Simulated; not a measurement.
# NbC(111) (Fm-3m bulk, slab 13 Å thick): relaxation and tunnelling images, part 2 of 2

The task: relax NbC(111) (Fm-3m bulk, slab 13 Å thick) and compute the vacuum tail of its states by energy, as an STM tip samples it.

DFT PBE, scalar-relativistic, plane waves, PAW. The steps go on from the part before.

## (3) Densities by energy window

The windows are in eV from the zero of bias; a denser mesh resolves them.

input.yaml reads:

```yaml
crystal:
  lattice:
    - [3.11126984, 0.0, 0.0]
    - [-1.55563492, 2.69443872, 0.0]
    - [0.0, 0.0, 32.7017059139]
  atoms:
    - { symbol: C, position: [0.3333333333, 0.6666666666, 0.3057944447] }
    - { symbol: Nb, position: [0.6666666667, 0.3333333333, 0.3446355595] }
    - { symbol: C, position: [0.0, 0.0, 0.3834766649] }
    - { symbol: Nb, position: [0.3333333333, 0.6666666666, 0.4223177797] }
    - { symbol: C, position: [0.6666666667, 0.3333333333, 0.4611588852] }
    - { symbol: Nb, position: [0.0, 0.0, 0.5020957879] }
    - { symbol: C, position: [0.3333333333, 0.6666666666, 0.5418918505] }
    - { symbol: Nb, position: [0.6666666667, 0.3333333333, 0.5826019321] }
    - { symbol: C, position: [0.0, 0.0, 0.6206701745] }
    - { symbol: Nb, position: [0.3333333333, 0.6666666666, 0.6648803079] }
    - { symbol: C, position: [0.6666666667, 0.3333333333, 0.6969195203] }
basis:
  ecutwfc: 420.0
  fft_grid_basis: typed
kpoints:
  mp_grid: { grid: [18, 18, 1] }
hamiltonian:
  xc: pbe
  pseudopotentials: { kind: paw }
scf:
  occupations: { method: gaussian, width: 0.1 }
output:
  forces: true
  eigenvalues: true
  band_densities:
    - { e_range: [-2.0, -1.0] }
    - { e_range: [-1.0, -0.5] }
    - { e_range: [-0.5, -0.25] }
    - { e_range: [-0.25, 0.0] }
    - { e_range: [0.0, 0.25] }
    - { e_range: [0.25, 0.5] }
    - { e_range: [0.5, 1.0] }
    - { e_range: [1.0, 1.5] }
  band_residual_tolerance: 1.0e-05
  write_potential: true
  elf: true
  write_density: true
  volumetric_format: npy
efield:
  axis: 3
  dipole_correction: true
  ramp_width: 0.04
checkpoint:
  read: start.run
  write: ck
  compress: false
  write_wavefunctions: false
  write_every: 100000
```

Command:

```sh
$ dft run input.yaml --threads 1 --pin off --max-ram 2211MiB --backend cpu --events-out ev --progress --plain --runs-dir out
```

The program printed:

```text
Warning: RAYON_NUM_THREADS=1 ignored (pool sized by the plan → 1); use --threads N
Engine: dft, aarch64-unknown-linux-gnu
Pseudopotentials: kind: paw
Pseudopotential: C, paw, valence charge 4, recommended cutoff 420 eV (normal), C.paw
Pseudopotential: Nb, paw, valence charge 13, recommended cutoff 420 eV (normal), Nb.paw
Functional definition: PBE
  parameter kappa = 0.804
  parameter beta = 0.06672455060314922
  exchange = pbe_x(kappa = kappa, mu = beta*pi^2/3)
  correlation = pbe_c(beta = beta)
Crystal: 11 atoms, lattice volume = 274.143 Å³
Basis set: ecut = 420 eV, 5317 PW (Γ), exchange–correlation on 48×48×450 points (8 copies of the dense FFT grid, shifted against one another)
Bands: 56, of which v1, the nominal top of the filled ones, is band 45 counted from 1 (44 counted from 0)
Symmetry: 6 space group operations
Space group: P3m1 (ITA 156), of the structure as read, at distance tolerance 6.5e-5 Å
k-points: 37 of 324 (time reversal used)
Non-local potential: C, projectors of the file, l = 0: 2, l = 1: 2, l = 2: 1
Non-local potential: Nb, projectors of the file, l = 0: 3, l = 1: 2, l = 2: 2, l = 3: 1
PAW form: soft (Blöchl's): semilocal exchange-correlation on the pseudo side does not see the compensation charge
PAW one-centre angular grid: C, 110 points (default); XC on 64 Gauss nodes
PAW one-centre angular grid: Nb, 590 points (default); XC on 64 Gauss nodes
Initial density: read from a saved state, or passed on in memory by an earlier SCF of this step, an earlier step, the calling program or the single point that the run made first
Initial wavefunctions: pseudopotential atomic-orbital guess
Functional: x = pbe(κ = 0.804, μ = 0.2195149727645171), c = pbe(β = 0.06672455060314922)
iter 1 solved again at ethr=2.21e-6 eV; its pass at ethr=3.10e-3 eV (dr2=1.96e-3 eV) is discarded
SCF iter   1: F=—  HF=-24266.006979 eV  |F-HF|=—  |Δ(HF+E_count)|=         —  Δρ=2.16e-4  dr2=9.53e-4  ethr=2.21e-6  p=-0.024 e·Å  D=-1.57e-2 V/Å  ΔV_dip=0.51 eV  dr2_dipole=5.05e-4  V_vac-E_F(+/−)=7.00/6.48 eV  ⟨swp⟩=3.5  Hψ=16506  notcnv=0
efield: sawtooth ramp at fractional position 0.9800 (handed on by an earlier solve), width 0.0400; the density the first Hamiltonian is built on has a dipole p = -0.024 e·Å; the dipole correction subtracts the counter field D = -1.57e-2 V/Å, which shifts the + side's vacuum level by +0.51 eV against the − side's; the planar-averaged density in the ramp window peaks in size at 8.2e-7 e/Å³
preconditioner: auto → LDOS  [metal: Δε(μ)=0.008 eV  Ē_g=7.234 eV  σ=0.100 eV  W_gap=0.04  n_scr=22 (ndim 8)  ℏωp=15.7 eV  f_vac=0.527  D(μ)=4.54/eV (n_scr^D=18)  β→1.0]
SCF iter   2: F=—  HF=-24266.006948 eV  |F-HF|=—  |Δ(HF+E_count)|=   3.16e-5  Δρ=8.85e-5  dr2=6.04e-5  ethr=1.07e-6  p=-0.023 e·Å  D=-1.55e-2 V/Å  ΔV_dip=0.51 eV  dr2_dipole=8.35e-6  V_vac-E_F(+/−)=6.99/6.49 eV  ⟨swp⟩=1.6  Hψ=2325  notcnv=0
SCF iter   3: F=—  HF=-24266.006606 eV  |F-HF|=—  |Δ(HF+E_count)|=   3.41e-4  Δρ=1.38e-5  dr2=2.75e-6  ethr=6.79e-8  p=-0.024 e·Å  D=-1.56e-2 V/Å  ΔV_dip=0.51 eV  dr2_dipole=3.93e-7  V_vac-E_F(+/−)=6.99/6.49 eV  ⟨swp⟩=2.2  Hψ=2704  notcnv=0
SCF iter   4: F=—  HF=-24266.006606 eV  |F-HF|=—  |Δ(HF+E_count)|=   2.02e-7  Δρ=3.22e-6  dr2=1.41e-7  ethr=3.09e-9  p=-0.024 e·Å  D=-1.56e-2 V/Å  ΔV_dip=0.51 eV  dr2_dipole=5.91e-8  V_vac-E_F(+/−)=6.99/6.49 eV  ⟨swp⟩=2.1  Hψ=2972  notcnv=0
SCF iter   5: F=-24266.006607 eV  HF=-24266.006607 eV  |F-HF|=5.53e-9  |Δ(HF+E_count)|=   9.21e-8  Δρ=1.04e-6  dr2=6.04e-9  ethr=1.12e-10  p=-0.024 e·Å  D=-1.56e-2 V/Å  ΔV_dip=0.51 eV  dr2_dipole=1.69e-13  V_vac-E_F(+/−)=6.99/6.49 eV  ⟨swp⟩=20.7  Hψ=20436  notcnv=0
SCF 1 converged in 5 iterations: F = -24266.006607 eV  dr2 = 6.04e-9
NSCF: frozen V_eff on 5 k-points
efield: sawtooth ramp at fractional position 0.9800 (kept from the solve that this one continues, or follows in the run), width 0.0400; the density the first Hamiltonian is built on has a dipole p = -0.024 e·Å; the dipole correction subtracts the counter field D = -1.56e-2 V/Å, which shifts the + side's vacuum level by +0.51 eV against the − side's; the planar-averaged density in the ramp window peaks in size at 8.3e-7 e/Å³
WARN: The output density's exchange-correlation potential varies sharply where the density is thin. Do not read a vacuum level from v_tot or v_xc, or from such a field of the output density. On a cell that repeats whose density bears no net charge and no dipole along the vacuum's axis use v_es (v_loc + v_h of the components); under efield.dipole_correction with no amplitude use v_es + v_field, which holds any external_charges[].barrier, or the levels of the report's work_function block, which leave it out; under a non-zero efield.amplitude the vacuum is tilted and has no level; on a cell that repeats and bears such a dipole with no correction it is tilted too, and efield.dipole_correction with no amplitude gives each side of its ramp a level where efield: is served; in a cell that repeats whose density bears a net charge (total_charge, or a fill off its count) it is curved and has none; of a slab under crystal.periodic whose density bears no net charge use v_es, which has a level on each side, short of where the two are joined; of another it falls or rises all the way out and has none; of a slab beside external_charges read slab_vacuum_level instead, which it has where they leave it neutral. The grid or the basis barely resolves most such structure, and the values can differ between equally converged runs; as a rule a tighter scf.convergence.dr2_threshold does not remove it. Where the density itself ripples (under the LDA too) a higher basis.ecutwfc lessens it. The files hold the spikes' plane waves up to the density's cutoff. Files: v_tot_of_output_density and the like, and their columns of v_z.tsv (output.write_potential); v_xc_of_output_density and the like, and their columns of v_comp_z.tsv (output.write_potential_components). Measured: with its Gaussian average of σ = 0.25 Å subtracted twice, the exchange-correlation potential is over 0.1 eV at 41 of the grid points where the equally averaged density (valence and model cores) is under 1e-3 e/Å³, and 0.151 eV at the most among them, at an averaged density of 6.7e-8 e/Å³. See output.write_potential in the manual, Limitations
SCF converged after 5 iterations
Free energy (F): -24266.006607 eV
Harris-Foulkes:  -24266.006607 eV  (|F-HF|=5.53e-9)
Internal energy: -24265.983906 eV  (E = F + TS)
E sigma→0 (E₀):  -24265.995256 eV
Entropy (-TS):   -0.022701 eV (-2.064 meV/atom)
Fermi energy:    3.856924 eV
Dipole field:    D = -0.015560 V/Å  (p = -0.023574 e·Å, saw-weighted, corrected)
Work function:   Φ+ = 6.9941 eV   Φ− = 6.4852 eV
Levels:          The Fermi level and band energies are counted from a zero that moves with the ramp; work functions are not
--- Per-component energies (eV) ---
  E_band       = -1398.372793
  E_kinetic    = 2507.426552
  E_local      = -162753.404081  (includes V_loc(G=0)·N_el)
  E_nonlocal   = 749.523497
  E_hartree    = 80047.899174
  E_xc         = -1171.764687
  E_vxc        = -1429.697312  (∫ρ·V_xc dr)
  E_paw        = -15954.999962  (= ΣΔE_a)
  E_vpaw       = -568.157405  (= ΣTr[D̂ρ^β])
  E_aug_tail   = 0.000080  (compensation charges beyond the density's cutoff)
  E_efield     = 0.000183  (sawtooth field / dipole correction)
  E_vefield    = 0.129897  (∫n·V_field dr)
  E_ewald      = 72309.335338
  E_smearing   = -0.022701  (= −TS)
  E_closure    = -0.000000  (closes the sum)
  Σ components = -24266.006607   (vs F -24266.006607, Δ=0.00e0)
--- Forces (eV/Å), atoms counted from 1 ---
  atom   1  C      0.00000000    -0.00000000     2.16275303
  atom   2  Nb    -0.00000000    -0.00000000    -3.43271426
  atom   3  C      0.00000000    -0.00000000     0.37209562
  atom   4  Nb     0.00000000    -0.00000000     0.23217956
  atom   5  C      0.00000000    -0.00000000     0.62283735
  atom   6  Nb     0.00000000     0.00000000     0.01790752
  atom   7  C      0.00000000    -0.00000000     0.00175781
  atom   8  Nb     0.00000000     0.00000000     0.01563869
  atom   9  C      0.00000000     0.00000000    -0.00388012
  atom  10  Nb     0.00000000     0.00000000     0.01693855
  atom  11  C      0.00000000     0.00000000    -0.00554505
  max |Σ_I F_I| component: 3.13e-5 eV/Å
--- Band table (eV; the first three rows and the last of 37) ---
  k-point 0: bands = ["-51.7783", "-51.7114", "-51.6912", "-50.8938", "-50.6316", "-28.2778", "-27.9908", "-27.6940", "-27.5504", "-27.5504", "-27.5021", "-27.5021", "-27.4804", "-27.4804", "-27.0271", "-26.7921", "-26.6947", "-26.6947", "-26.4415", "-26.4415", "-9.4194", "-8.7194", "-7.7607", "-6.8396", "-5.4836", "-5.1734", "-2.9375", "-1.6632", "-0.9996", "-0.9996", "-0.3639", "-0.3639", "-0.2752", "0.6142", "0.6142", "0.8955", "1.5704", "1.5704", "1.7795", "2.5301", "2.5301", "3.4698", "3.4698", "3.7395", "3.8728", "3.8728", "4.4085", "4.4867", "4.4867", "4.8731", "4.8731", "5.1747", "5.8499", "5.8499", "5.9976", "6.0923"]
  k-point 1: bands = ["-51.7753", "-51.7087", "-51.6889", "-50.8912", "-50.6290", "-28.2697", "-27.9875", "-27.6967", "-27.5722", "-27.5574", "-27.5235", "-27.5068", "-27.5029", "-27.4843", "-27.0235", "-26.7884", "-26.7180", "-26.6997", "-26.4657", "-26.4468", "-9.3500", "-8.6606", "-7.7218", "-6.8317", "-5.4728", "-5.2069", "-2.9124", "-1.6829", "-0.9606", "-0.9542", "-0.5112", "-0.3307", "-0.1374", "0.4748", "0.6335", "0.9667", "1.3468", "1.5676", "1.8050", "2.1961", "2.5687", "2.9851", "3.1366", "3.7578", "4.0334", "4.2112", "4.4934", "4.5409", "4.6296", "4.9268", "5.0443", "5.3630", "5.6783", "5.8057", "6.0409", "6.1531"]
  k-point 2: bands = ["-51.7666", "-51.7011", "-51.6825", "-50.8837", "-50.6212", "-28.2462", "-27.9794", "-27.7123", "-27.6303", "-27.5866", "-27.5769", "-27.5599", "-27.5209", "-27.4953", "-27.0138", "-26.7847", "-26.7778", "-26.7143", "-26.5348", "-26.4620", "-9.1487", "-8.4929", "-7.6175", "-6.8286", "-5.4603", "-5.2659", "-2.8168", "-1.7204", "-0.8826", "-0.8547", "-0.6696", "-0.2440", "-0.0065", "0.1972", "0.6734", "0.9095", "1.0319", "1.5213", "1.5262", "1.8846", "2.4714", "2.6120", "2.9173", "3.3576", "3.8443", "4.2134", "4.6824", "4.9319", "4.9850", "5.1727", "5.2434", "5.6423", "5.8388", "6.0147", "6.0279", "6.1310"]
  k-point 36: bands = ["-51.6609", "-51.6134", "-51.6093", "-50.7952", "-50.5306", "-28.1356", "-28.1272", "-28.1133", "-28.0220", "-27.9968", "-27.9736", "-27.7746", "-27.7300", "-27.7268", "-27.2099", "-27.1858", "-26.9947", "-26.9477", "-26.9160", "-26.6536", "-7.1986", "-7.1143", "-7.1141", "-6.6757", "-4.8092", "-4.6610", "-1.9977", "-1.9154", "-1.7352", "-1.3735", "-1.1426", "-0.6153", "-0.4805", "-0.4317", "-0.3883", "-0.2078", "-0.1508", "-0.0124", "0.9067", "1.0960", "3.0812", "3.1455", "3.6278", "3.6560", "5.0267", "5.0473", "5.2419", "5.7173", "5.7604", "5.7690", "5.9878", "6.4183", "6.5119", "7.2199", "7.3871", "7.5578"]
--- Band densities, each state counted as filled ---
  window                                       electrons  max residual (eV)  cut levels
  e_range: [-2, -1]                             3.179012             2.6e-9           0
  e_range: [-1, -0.5]                           3.043210             3.5e-9           0
  e_range: [-0.5, -0.25]                        1.771605             3.5e-9           0
  e_range: [-0.25, 0]                           1.456790             5.1e-9           0
  e_range: [0, 0.25]                            1.030864             3.4e-6           0
  e_range: [0.25, 0.5]                          1.259259             3.3e-6           0
  e_range: [0.5, 1]                             1.814815             3.4e-6           0
  e_range: [1, 1.5]                             2.537037             3.1e-6           0
```

Run time: 1.7 min. Hardware: 1 thread of Arm Neoverse V1, shared host; peak memory 0.68 GiB.

This gives work function 6.99 eV (top face), 6.49 eV (bottom face); dipole along +c -0.024 e·Å per cell.

band_densities.tsv:

```
# window	n_electrons	max_residual_ev	n_cut_levels
# fermi_ev = 3.856924
# range_zeros_ev = 3.856924
# range_zeros_ev: from where a range's energies are measured, in spin up and in spin down where the run solves two channels
e_range_-2_-1	3.179012	2.637e-9	0
e_range_-1_-0.5	3.043210	3.495e-9	0
e_range_-0.5_-0.25	1.771605	3.534e-9	0
e_range_-0.25_0	1.456790	5.144e-9	0
e_range_0_0.25	1.030864	3.431e-6	0
e_range_0.25_0.5	1.259259	3.343e-6	0
e_range_0.5_1	1.814815	3.444e-6	0
e_range_1_1.5	2.537037	3.087e-6	0
```

## (4) Simulated images

Images follow the Tersoff–Hamann model: the current is the local density of the sample's states between the Fermi level and the bias, at the tip's centre.

Images at several biases, each described by its contrast.

```json
{"bias": "−1.00 V", "height (Å)": "4.0", "bright/dark": "3.1", "brightest over": "top C atoms"}
{"bias": "−0.50 V", "height (Å)": "4.0", "bright/dark": "5.2", "brightest over": "top C atoms"}
{"bias": "+0.25 V", "height (Å)": "4.0", "bright/dark": "2.2", "brightest over": "top C atoms"}
{"bias": "+0.50 V", "height (Å)": "4.0", "bright/dark": "2.3", "brightest over": "top C atoms"}
{"bias": "+1.00 V", "height (Å)": "4.0", "bright/dark": "1.7", "brightest over": "top C atoms"}
{"bias": "+1.50 V", "height (Å)": "4.0", "bright/dark": "1.7", "brightest over": "top C atoms"}
```

The slab has states at the Fermi level, though not all of them need reach the top face. Its work function (top face) is 6.99 eV.

Constant-current image at a set point of 4.8 × 10⁻⁸ e/Å³, bias −0.50 V (filled states), over one surface cell. Columns run along a, rows up along b; exposed atoms at C (0.67, 0.33), Nb (0.33, 0.67), C (0.00, 0.00).

Ten even steps from '0' (0.00 pm) to '9' (41.89 pm):
```
0134567777654310
2345667776654321
3455666666554333
5566666666655555
6666666666666666
7776666677777777
7776666777888888
8776667788899988
7766667789999998
7665667889999988
6555567899999987
5444567899999876
3333567899998765
2123567889887653
0013567888876531
0023567787765320
```

The brightest spots lie over the top C atoms; the darkest points are over the C atoms about 2.5 Å below the slab's top atoms. The corrugation is 42 pm at a mean tip height of 4.5 Å.

Constant-current image at a set point of 1.0 × 10⁻⁸ e/Å³, bias +0.25 V (empty states), over one surface cell. Columns run along a, rows up along b; exposed atoms at C (0.67, 0.33), Nb (0.33, 0.67), C (0.00, 0.00).

Values in pm, 16 rows by 16 columns:
```
 3.03  3.42  4.14  5.04  5.97  6.80  7.41  7.74  7.74  7.41  6.80  5.97  5.04  4.14  3.42  3.03
 4.05  4.14  4.28  4.44  4.60  4.74  4.83  4.86  4.83  4.74  4.60  4.44  4.28  4.14  4.05  4.02
 5.50  5.04  4.44  3.78  3.16  2.68  2.41  2.41  2.68  3.16  3.78  4.44  5.04  5.50  5.74  5.74
 7.08  5.97  4.60  3.16  1.87  0.98  0.65  0.98  1.87  3.16  4.60  5.97  7.08  7.80  8.05  7.80
 8.57  6.80  4.74  2.68  0.98  0.00  0.00  0.98  2.68  4.74  6.80  8.57  9.84 10.51 10.51  9.84
 9.75  7.41  4.83  2.41  0.65  0.00  0.65  2.41  4.83  7.41  9.75 11.58 12.73 13.12 12.73 11.58
10.51  7.74  4.86  2.41  0.98  0.98  2.41  4.86  7.74 10.51 12.82 14.45 15.30 15.30 14.45 12.82
10.77  7.74  4.83  2.68  1.87  2.68  4.83  7.74 10.77 13.47 15.54 16.84 17.28 16.84 15.54 13.47
10.51  7.41  4.74  3.16  3.16  4.74  7.41 10.51 13.47 15.91 17.64 18.52 18.52 17.64 15.91 13.47
 9.75  6.80  4.60  3.78  4.60  6.80  9.75 12.82 15.54 17.64 18.95 19.39 18.95 17.64 15.54 12.82
 8.57  5.97  4.44  4.44  5.97  8.57 11.58 14.45 16.84 18.52 19.39 19.39 18.52 16.84 14.45 11.58
 7.08  5.04  4.28  5.04  7.08  9.84 12.73 15.30 17.28 18.52 18.95 18.52 17.28 15.30 12.73  9.84
 5.50  4.14  4.14  5.50  7.80 10.51 13.12 15.30 16.84 17.64 17.64 16.84 15.30 13.12 10.51  7.80
 4.05  3.42  4.05  5.74  8.05 10.51 12.73 14.45 15.54 15.91 15.54 14.45 12.73 10.51  8.05  5.74
 3.03  3.03  4.02  5.74  7.80  9.84 11.58 12.82 13.47 13.47 12.82 11.58  9.84  7.80  5.74  4.02
 2.65  3.03  4.05  5.50  7.08  8.57  9.75 10.51 10.77 10.51  9.75  8.57  7.08  5.50  4.05  3.03
```

The brightest spots lie over the top C atoms; the darkest points are over the Nb atoms about 1.0 Å below the slab's top atoms. The corrugation is 19 pm at a mean tip height of 4.5 Å.

## (5) More from the same densities

Decay of the current with height.

The vacuum level lies 6.99 eV above zero bias. The apparent barrier is well above that, because the states in the window carry large momentum along the surface and so decay faster than zone-centre states.

Shares of each window's states by atomic plane (%), top plane first:

```
  window (eV)  states  1 C  2 Nb  3 C  4 Nb  5 C  6 Nb  7 C  8 Nb
     -2 to -1    3.18   13     9    5     5    5     5    5     5
   -1 to -0.5    3.04   26    14    7     6    5     6    4     6
-0.5 to -0.25    1.77   21    10    6     6    6     8    6     6
  -0.25 to +0    1.46   22     9    7     6    4     6    4     6
  +0 to +0.25    1.03   10     6    6     9    7     9    7    10
+0.25 to +0.5    1.26    9     6    7    10    7    10    8    12
   +0.5 to +1    1.81    6     5    7    13    9    13    9    13
   +1 to +1.5    2.54    5     5    7    15    9    16    9    12
```

## (6) Outcome

This closing draws on all 2 parts.

```
                            quantity         value
             work function, top face       6.99 eV
         gap of the slab on its mesh  none (metal)
corrugation at −0.50 V, tip 4.5 Å up         42 pm
corrugation at +0.25 V, tip 4.5 Å up         19 pm
```

**Reading.** At −0.50 V the brightest spots lie over the top C atoms; the darkest points are over the C atoms about 2.5 Å below the slab's top atoms. At +0.25 V the brightest spots lie over the top C atoms; the darkest points are over the Nb atoms about 1.0 Å below the slab's top atoms. The model has an s-wave tip and no tip-sample forces.
